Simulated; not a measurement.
**ClH₆NSi₂Zn: inputs that go wrong**

Aim: try 4 inputs for ClH₆NSi₂Zn as typed, read how each ends, and find what has to change.

The runs use an electronic-structure code, Gaussian basis; the settings change from run to run.

**1. The geometry**

The geometry comes from an earlier relaxation with PBE0-D4 in a triple-zeta def2 set; it is a stationary point, not always the lowest conformer.

SMILES `[SiH3][N]([SiH3])[Zn][Cl]`, 11 atoms, charge 0, spin multiplicity 1.

Atoms are counted from 1 here; the program's logs count them from 0.

Bond lengths: Si1–N2 1.726 Å, Si1–H6 1.491 Å, Si1–H7 1.489 Å, Si1–H8 1.489 Å, N2–Si3 1.726 Å, N2–Zn4 1.823 Å, Si3–H9 1.491 Å, Si3–H10 1.489 Å, Si3–H11 1.489 Å, Zn4–Cl5 2.085 Å. Angles: N2–Si1–H6 108.3°, N2–Si1–H7 111.7°, N2–Si1–H8 111.9°, H6–Si1–H7 108.7°, H6–Si1–H8 108.5°, H7–Si1–H8 107.7°, Si1–N2–Si3 123.9°, Si1–N2–Zn4 118.1°, Si3–N2–Zn4 118.1°, N2–Si3–H9 108.3°, N2–Si3–H10 111.7°, N2–Si3–H11 111.9°, H9–Si3–H10 108.7°, H9–Si3–H11 108.5°, H10–Si3–H11 107.7°, N2–Zn4–Cl5 180.0°.

**2. Input 1**

Input file in.yaml:

```yaml
crystal:
  periodic: [false, false, false]
  atoms:
    - {symbol: Si, position_ang: [-1.542841, 0.378179, -0.389714]}
    - {symbol: N, position_ang: [0.089749, 0.132458, 0.112768]}
    - {symbol: Si, position_ang: [1.022054, -1.261797, -0.293538]}
    - {symbol: Zn, position_ang: [0.878482, 1.425383, 1.127292]}
    - {symbol: Cl, position_ang: [1.780848, 2.904472, 2.287710]}
    - {symbol: H, position_ang: [-2.017849, 1.670619, 0.181758]}
    - {symbol: H, position_ang: [-2.436764, -0.712006, 0.089854]}
    - {symbol: H, position_ang: [-1.664511, 0.444697, -1.872534]}
    - {symbol: H, position_ang: [2.362231, -1.130072, 0.346147]}
    - {symbol: H, position_ang: [0.381754, -2.514204, 0.195414]}
    - {symbol: H, position_ang: [1.212246, -1.394529, -1.764657]}
basis:
  gaussian: {orbitals: def2-SVPD, fitting: {mean_field: cc-pVTZ-jkfit}, point_charges: [{charge: 2.00, position_ang: [5.660, -0.090, -0.713]}]}
hamiltonian: {xc: {name: wB97X}}
output: {forces: true}
```

On the command line:

```sh
$ dft run in.yaml --threads 4 --pin off --events-out ev --progress --plain --max-ram 11315MiB
```

What it wrote:

```text
Functional definition: wB97X
  name "wB97X"
  cite "Chai & Head-Gordon, J. Chem. Phys. 128, 084106 (2008) doi:10.1063/1.2834918"
  cite "Becke, J. Chem. Phys. 107, 8554 (1997) doi:10.1063/1.475007"
  parameter omega = 0.3/bohr
  parameter cx = 0.157706
  parameter cx1 = 0.726479
  parameter cx2 = 1.04760
  parameter cx3 = -5.70635
  parameter cx4 = 13.2794
  parameter css1 = -4.33879
  parameter css2 = 18.2308
  parameter css3 = -31.7430
  parameter css4 = 17.2901
  parameter cos1 = 2.37031
  parameter cos2 = -11.3995
  parameter cos3 = 6.58405
  parameter cos4 = -3.78132
  # The coefficients of nought are those of the uniform gas.
  exchange = spin_sum(e_x_unif_sr(omega)*poly(b97_u_x, 1 - cx, cx1, cx2, cx3, cx4)) + cx*exact_x_sr(omega)
      + exact_x_lr(omega)
  correlation = spin_sum(e_c_pw_same_spin*poly(b97_u_same, 1, css1, css2, css3, css4))
      + integral(e_c_pw_opposite_spin*poly(b97_u_opposite, 1, cos1, cos2, cos3, cos4))
Error: <dir> the basis set cc-pVTZ-JKFIT has no functions for Zn
```

It took 0.1 s on 4 threads of Intel Xeon Platinum 8375C at 2.90GHz, shared host.

**Diagnosis.** The program refused the input. The fitting set named has no entry for an element of this molecule. Cure: leave the fitting key out, or name a set that covers all elements and suits the basis.

**3. Input 2**

Input file in.yaml:

```yaml
crystal:
  periodic: [false, false, false]
  atoms:
    - {symbol: Si, position_ang: [-1.542841, 0.378179, -0.389714]}
    - {symbol: N, position_ang: [0.089749, 0.132458, 0.112768]}
    - {symbol: Si, position_ang: [1.022054, -1.261797, -0.293538]}
    - {symbol: Zn, position_ang: [0.878482, 1.425383, 1.127292]}
    - {symbol: Cl, position_ang: [1.780848, 2.904472, 2.287710]}
    - {symbol: H, position_ang: [-2.017849, 1.670619, 0.181758]}
    - {symbol: H, position_ang: [-2.436764, -0.712006, 0.089854]}
    - {symbol: H, position_ang: [-1.664511, 0.444697, -1.872534]}
    - {symbol: H, position_ang: [2.362231, -1.130072, 0.346147]}
    - {symbol: H, position_ang: [0.381754, -2.514204, 0.195414]}
    - {symbol: H, position_ang: [1.212246, -1.394529, -1.764657]}
basis:
  gaussian: {orbitals: cc-pVTZ, fitting: {mean_field: def2-universal-jkfit}}
hamiltonian: {xc: {name: wB97M-V}, dispersion: rvv10}
accuracy: high
```

Launched as before.

What it wrote:

```text
Error: invalid value for `hamiltonian.dispersion`: this functional's text states its nonlocal part
```

Wall time 0.05 s (4 threads of Intel Xeon Platinum 8375C at 2.90GHz, shared host).

What is wrong: Refused before any calculation. The dispersion term doesn't go with the functional. To mend it, leave the dispersion key out, since this functional holds its own nonlocal correlation.

**4. Input 3**

Input file in.yaml:

```yaml
crystal:
  periodic: [false, false, false]
  atoms:
    - {symbol: Si, position_ang: [-1.479937, 0.184406, -0.500610]}
    - {symbol: N, position_ang: [0.027769, 0.195511, 0.282183]}
    - {symbol: Si, position_ang: [1.034149, -1.112898, -0.295158]}
    - {symbol: Zn, position_ang: [0.829178, 1.264484, 1.105976]}
    - {symbol: Cl, position_ang: [1.893411, 2.956950, 2.445197]}
    - {symbol: H, position_ang: [-2.161081, 1.620737, 0.111104]}
    - {symbol: H, position_ang: [-2.544697, -0.681502, 0.037389]}
    - {symbol: H, position_ang: [-1.697104, 0.416204, -1.875004]}
    - {symbol: H, position_ang: [2.331384, -0.935764, 0.509972]}
    - {symbol: H, position_ang: [0.350746, -2.595707, 0.151617]}
    - {symbol: H, position_ang: [1.250421, -1.388704, -1.805172]}
basis:
  gaussian: {orbitals: cc-pVTZ, final_grid: {core_spheres: 20, valence_spheres: 16, degree: 47}}
total_charge: 1
magnetization: {spin_polarized: true, initial_magnetization: 1}
hamiltonian: {xc: {name: LC-wPBE}}
relax: {f_tol: 0.0001, max_steps: 3}
output: {forces: true}
```

The command is unchanged.

What it wrote:

```text
Functional definition: LC-wPBE
  name "LC-wPBE"
  cite "Vydrov & Scuseria, J. Chem. Phys. 125, 234109 (2006) doi:10.1063/1.2409292"
  cite "Heyd & Scuseria, J. Chem. Phys. 120, 7274 (2004) doi:10.1063/1.1668634"
  cite "Ernzerhof & Perdew, J. Chem. Phys. 109, 3313 (1998) doi:10.1063/1.476928"
  cite "Perdew, Burke & Ernzerhof, Phys. Rev. Lett. 77, 3865 (1996) doi:10.1103/PhysRevLett.77.3865"
  parent pbe
  parameter omega = 0.4/bohr
  exchange = pbe_x_sr(omega) + exact_x_lr(omega)
  correlation = pbe_c
1868 factors; their error is unknown
619 factors; integrals over basis functions are off by at most 8.3e-6 eV
mean field evaluation 1: about -78250.5204 eV, gradient 5.9e1 eV
mean field evaluation 2: about -78243.0320 eV, gradient 8.1e1 eV
mean field evaluation 4: about -78262.0951 eV, gradient 4.2e0 eV
mean field evaluation 8: about -78262.1701 eV, gradient 3.3e-1 eV
mean field evaluation 16: about -78262.2235 eV, gradient 1.0e0 eV
mean field evaluation 32: about -78262.1380 eV, gradient 1.0e0 eV
mean field -78262.15930246 eV, -2876.0813063686 hartree, gradient 1.2e-5 eV, S^2 0.767806; 6 other end points of the search recorded, 0 dependent functions left out
the calculation of the forces begins
reference -78262.15930247 eV, -2876.0813063689 hartree; 44, 43 occupied and 240, 241 virtual orbitals, 1868 factors
relax step   1: F+E_penalty+E_count = -78262.15930246 eV  Δ(F+E_penalty+E_count) = +0.000e0 eV  max|allowed force component| = 1.003e1 eV/Å  Δτ_max = 0.0000 Å  (181 SCF iters, accepted)
these checks for a lower state are left out or cut short: starts, cluster_reference, orbital_swaps, neighbouring_geometries, increment
1868 factors; their error is unknown
619 factors; integrals over basis functions are off by at most 7.4e-6 eV
mean field -78265.55507544 eV, -2876.2060987239 hartree, gradient 7.3e-6 eV, S^2 0.758655; 0 other end points of the search recorded, 0 dependent functions left out
the calculation of the forces begins
reference -78265.55507545 eV, -2876.2060987243 hartree; 44, 43 occupied and 240, 241 virtual orbitals, 1868 factors
relax step   2: F+E_penalty+E_count = -78265.55507544 eV  Δ(F+E_penalty+E_count) = -3.396e0 eV  max|allowed force component| = 4.542e0 eV/Å  Δτ_max = 0.1949 Å  (66 SCF iters, accepted)
these checks for a lower state are left out or cut short: starts, cluster_reference, orbital_swaps, neighbouring_geometries, increment
1868 factors; their error is unknown
619 factors; integrals over basis functions are off by at most 8.1e-6 eV
mean field -78266.31202752 eV, -2876.2339161998 hartree, gradient 1.3e-5 eV, S^2 0.756016; 0 other end points of the search recorded, 0 dependent functions left out
the calculation of the forces begins
reference -78266.31202753 eV, -2876.2339162001 hartree; 44, 43 occupied and 240, 241 virtual orbitals, 1868 factors
relax step   3: F+E_penalty+E_count = -78266.31202752 eV  Δ(F+E_penalty+E_count) = -7.570e-1 eV  max|allowed force component| = 1.363e0 eV/Å  Δτ_max = 0.1987 Å  (56 SCF iters, accepted)
Error: geometry relaxation did not converge after 3 steps: max|allowed force component| = 1.36e0 eV/Å (threshold 1.0e-4). Raise `relax.max_steps` over both its present limit and 3, loosen `relax.f_tol`, or start from a geometry closer to equilibrium. Where this run's directory can be resumed (`checkpoint.write`), a resume goes on for up to `relax.max_steps` more
```

Run time: 57 s. Hardware: 4 threads of Intel Xeon Platinum 8375C at 2.90GHz, shared host; peak memory 2 GiB.

What is wrong: The run did not converge. The relaxation is allowed too few steps for its threshold. The start was also shaken off the relaxed geometry, so there is far to go. It also asks for charge 1 and multiplicity 2, another species or state than the molecule above. Its coordinates are also moved off the relaxed structure (shortest distance 1.41 Å, against 1.49 Å), and have to be restored too. Cure: raise relax.max_steps, and set charge and spin to those of the species named.

**5. Input 4**

Input file in.yaml:

```yaml
crystal:
  periodic: [false, false, false]
  atoms:
    - {symbol: Si, position_ang: [-1.542841, 0.378179, -0.389714]}
    - {symbol: N, position_ang: [0.089749, 0.132458, 0.112768]}
    - {symbol: Si, position_ang: [1.022054, -1.261797, -0.293538]}
    - {symbol: Zn, position_ang: [0.878482, 1.425383, 1.127292]}
    - {symbol: Cl, position_ang: [1.780848, 2.904472, 2.287710]}
    - {symbol: H, position_ang: [-2.017849, 1.670619, 0.181758]}
    - {symbol: H, position_ang: [-2.436764, -0.712006, 0.089854]}
    - {symbol: H, position_ang: [-1.664511, 0.444697, -1.872534]}
    - {symbol: H, position_ang: [2.362231, -1.130072, 0.346147]}
    - {symbol: H, position_ang: [0.381754, -2.514204, 0.195414]}
    - {symbol: H, position_ang: [1.212246, -1.394529, -1.764657]}
basis:
  gaussian: {orbitals: def2-TZVPP}
magnetization: {spin_polarized: true, initial_magnetization: 0}
hamiltonian: {xc: {name: HF}}
correlation: {method: mp2, frozen_orbitals: {Si: 0}}
```

Same command.

What it wrote:

```text
Functional definition: HF
  name "HF"
  cite "Fock, Z. Phys. 61, 126 (1930) doi:10.1007/BF01340294"
  parent pbe
  exchange = exact_x
  correlation = 0
Error: "frozen_orbitals" has no count for N
```

It took 0.05 s on 4 threads of Intel Xeon Platinum 8375C at 2.90GHz, shared host.

**Diagnosis.** Refused before any calculation. Frozen orbitals are typed for one element alone, and the program wants a count for each. To mend it, leave frozen_orbitals out, or give every element a count that its core really has.

**6. Summary**

```csv
input,level,ended,cause,time
1,wB97X/def2-SVPD,refused,the fitting set named has no entry for an element of this molecule,0.1 s
2,wB97M-V/cc-pVTZ,refused,the dispersion term doesn't go with the functional,0.05 s
3,LC-wPBE/cc-pVTZ,not converged,the relaxation is allowed too few steps for its threshold,57 s
4,MP2/def2-TZVPP,refused,"frozen orbitals are typed for one element alone, and the program wants a count for each",0.05 s
```

**Reading.** 3 refused, 1 not converged. A refusal costs next to no computing time.
